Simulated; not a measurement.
# C₄H₂F₄: a short trajectory

Aim: follow C₄H₂F₄ for 50 steps at constant energy (1500 K) and see how far bonds stretch and how energy moves between motion and potential.

Program: an electronic-structure code, Gaussian basis. Level of theory: BLYP/6-31G* with D3(BJ) with three-body dispersion. These are calculated values, not measurements.

## (1) Structure used throughout

The geometry comes from an earlier relaxation with PBE0-D4 in a triple-zeta def2 set; it is a stationary point, not always the lowest conformer.

SMILES `FC1(F)C=CC1(F)F`, 10 atoms, charge 0, spin multiplicity 1.

Atoms are counted from 1 here; the program's logs count them from 0.

Bond lengths: F1–C2 1.344 Å, C2–F3 1.344 Å, C2–C4 1.502 Å, C2–C6 1.565 Å, C4–C5 1.335 Å, C4–H9 1.081 Å, C5–C6 1.502 Å, C5–H10 1.081 Å, C6–F7 1.344 Å, C6–F8 1.344 Å. Angles: F1–C2–F3 107.3°, F1–C2–C4 116.4°, F1–C2–C6 115.2°, F3–C2–C4 116.4°, F3–C2–C6 115.1°, C4–C2–C6 85.6°, C2–C4–C5 94.4°, C2–C4–H9 131.4°, C5–C4–H9 134.2°, C4–C5–C6 94.4°, C4–C5–H10 134.2°, C6–C5–H10 131.4°, C2–C6–C5 85.6°, C2–C6–F7 115.1°, C2–C6–F8 115.2°, C5–C6–F7 116.4°, C5–C6–F8 116.4°, F7–C6–F8 107.3°.

## (2) The run

in.yaml

```yaml
crystal:
  periodic: [false, false, false]
  atoms:
    - {symbol: F, position_ang: [-0.971281, -1.640216, 0.743109]}
    - {symbol: C, position_ang: [-0.810632, -0.466529, 0.108975]}
    - {symbol: F, position_ang: [-1.947347, -0.215097, -0.561835]}
    - {symbol: C, position_ang: [-0.255476, 0.663656, 0.927867]}
    - {symbol: C, position_ang: [0.863620, 0.771096, 0.208259]}
    - {symbol: C, position_ang: [0.501069, -0.340520, -0.734662]}
    - {symbol: F, position_ang: [1.297895, -1.422224, -0.716059]}
    - {symbol: F, position_ang: [0.321979, 0.002702, -2.021320]}
    - {symbol: H, position_ang: [-0.649605, 1.183425, 1.790393]}
    - {symbol: H, position_ang: [1.732978, 1.412308, 0.258374]}
basis:
  gaussian: {orbitals: "6-31G*"}
hamiltonian: {xc: {name: BLYP}, dispersion: d3bjatm}
md: {timestep: 1 fs, n_steps: 50, ensemble: nve, temperature: 1500, initial_velocities: maxwell_boltzmann, seed: 964}
```

Run with:

```bash
$ dft run in.yaml --threads 4 --pin off --events-out ev --progress --plain --max-ram 11315MiB
```

Standard output (excerpt; [...] marks lines left out):

```text
Functional definition: BLYP
  name "BLYP"
  cite "Becke, Phys. Rev. A 38, 3098 (1988) doi:10.1103/PhysRevA.38.3098"
  cite "Lee, Yang & Parr, Phys. Rev. B 37, 785 (1988) doi:10.1103/PhysRevB.37.785"
[...]
1244 factors; their error is unknown
[...]
mean field -15043.04427815 eV, -552.8216806803 hartree, gradient 3.1e-5 eV, S^2 0.000000; 0 other end points of the search recorded, 0 dependent functions left out
[...]
reference -15043.04448301 eV, -552.8216882088 hartree; 31, 31 occupied and 93, 93 virtual orbitals, 1244 factors
md step     0: t =     0.00 fs  T =  1500.0 K  F+E_penalty+E_count = -15043.46794292 eV  E_kin = 1.551120 eV  conserved = -15041.91682294 eV  (29 SCF iters)
[...]
md step    12: t =    12.00 fs  T =   554.2 K  F+E_penalty+E_count = -15042.48284117 eV  E_kin = 0.573061 eV  conserved = -15041.90978057 eV  (34 SCF iters, 3 dispersion substeps)
[...]
md step    24: t =    24.00 fs  T =   699.0 K  F+E_penalty+E_count = -15042.62638525 eV  E_kin = 0.722771 eV  conserved = -15041.90361384 eV  (34 SCF iters, 3 dispersion substeps)
[...]
md step    36: t =    36.00 fs  T =   758.5 K  F+E_penalty+E_count = -15042.68952076 eV  E_kin = 0.784365 eV  conserved = -15041.90515567 eV  (32 SCF iters, 3 dispersion substeps)
[...]
md step    48: t =    48.00 fs  T =   848.1 K  F+E_penalty+E_count = -15042.78726743 eV  E_kin = 0.876955 eV  conserved = -15041.91031263 eV  (31 SCF iters, 3 dispersion substeps)
[...]
md step    49: t =    49.00 fs  T =   832.2 K  F+E_penalty+E_count = -15042.77038972 eV  E_kin = 0.860550 eV  conserved = -15041.90983990 eV  (31 SCF iters, 3 dispersion substeps)
[...]
md step    50: t =    50.00 fs  T =   791.1 K  F+E_penalty+E_count = -15042.72425641 eV  E_kin = 0.818014 eV  conserved = -15041.90624210 eV  (55 SCF iters, 3 dispersion substeps)
Total energy: -15042.72446245 eV, -552.8099276703 hartree
Atom 0 at    -1.065876    -1.591247     0.862277 Å, force     0.867180     0.526143     0.218137 eV/Å
Atom 1 at    -0.850674    -0.420410     0.109633 Å, force     0.142340    -1.267931     0.606245 eV/Å
Atom 2 at    -1.987308    -0.375688    -0.620370 Å, force    -0.503570     1.073080    -0.567586 eV/Å
Atom 3 at    -0.239070     0.763629     0.922657 Å, force     1.279374    -1.500546    -3.159036 eV/Å
Atom 4 at     0.936799     0.744468     0.183230 Å, force    -1.143717    -1.457488     2.464185 eV/Å
Atom 5 at     0.507513    -0.390159    -0.723965 Å, force    -0.294964     1.870250     1.780531 eV/Å
Atom 6 at     1.332830    -1.403111    -0.854791 Å, force     1.145985    -2.586252     0.797834 eV/Å
Atom 7 at     0.371860     0.071473    -1.939845 Å, force    -1.233430     1.193252    -3.564440 eV/Å
Atom 8 at    -0.607503     1.311017     1.724109 Å, force    -0.696319     1.076647     1.632263 eV/Å
Atom 9 at     1.961226     0.900117     0.486036 Å, force     0.437121     1.072846    -0.208132 eV/Å
Dipole moment:     0.225636     0.384981     0.322408 e Å
```

Run time: 70 s. Hardware: 4 threads of Arm Neoverse V1, shared host.

## (3) The trajectory

Every 4 steps, with energies from the start:

```tsv
time (fs)	T (K)	potential (meV)	conserved (meV)	C5–C6 (Å)
0.0	1500	0.0	0.00	1.502
4.0	1073	454.5	12.65	1.479
8.0	691	848.6	12.45	1.507
12.0	554	985.1	7.04	1.554
16.0	614	923.4	7.26	1.604
20.0	762	773.4	10.31	1.644
24.0	699	841.6	13.21	1.641
28.0	770	758.7	4.29	1.611
32.0	717	816.0	6.06	1.553
36.0	759	778.4	11.67	1.480
40.0	951	579.0	10.93	1.447
44.0	959	567.7	8.01	1.458
48.0	848	680.7	6.51	1.494
```

Positions (Å) and forces (eV/Å) at 50.0 fs:

```xyz
10

F    -1.066   -1.591    0.862    0.867    0.526    0.218
C    -0.851   -0.420    0.110    0.142   -1.268    0.606
F    -1.987   -0.376   -0.620   -0.504    1.073   -0.568
C    -0.239    0.764    0.923    1.279   -1.501   -3.159
C     0.937    0.744    0.183   -1.144   -1.457    2.464
C     0.508   -0.390   -0.724   -0.295    1.870    1.781
F     1.333   -1.403   -0.855    1.146   -2.586    0.798
F     0.372    0.071   -1.940   -1.233    1.193   -3.564
H    -0.608    1.311    1.724   -0.696    1.077    1.632
H     1.961    0.900    0.486    0.437    1.073   -0.208
```

## (4) What came out

```
                              quantity                           value
                                length              50 steps of 1.0 fs
     temperature, first and last frame                     1500, 791 K
              temperature, second half  mean 819 K, from 650 to 1038 K
                swing of the potential                        1080 meV
largest change of the conserved energy                       16.40 meV
                        range of C5–C6                1.447 to 1.648 Å
```

The conserved energy moves by 16.40 meV, 1.5 % of the potential's swing, so the step is short enough for this stretch. C5–C6 swings most, by 0.20 Å; no bond breaks. A run of 50 fs gives no averages.
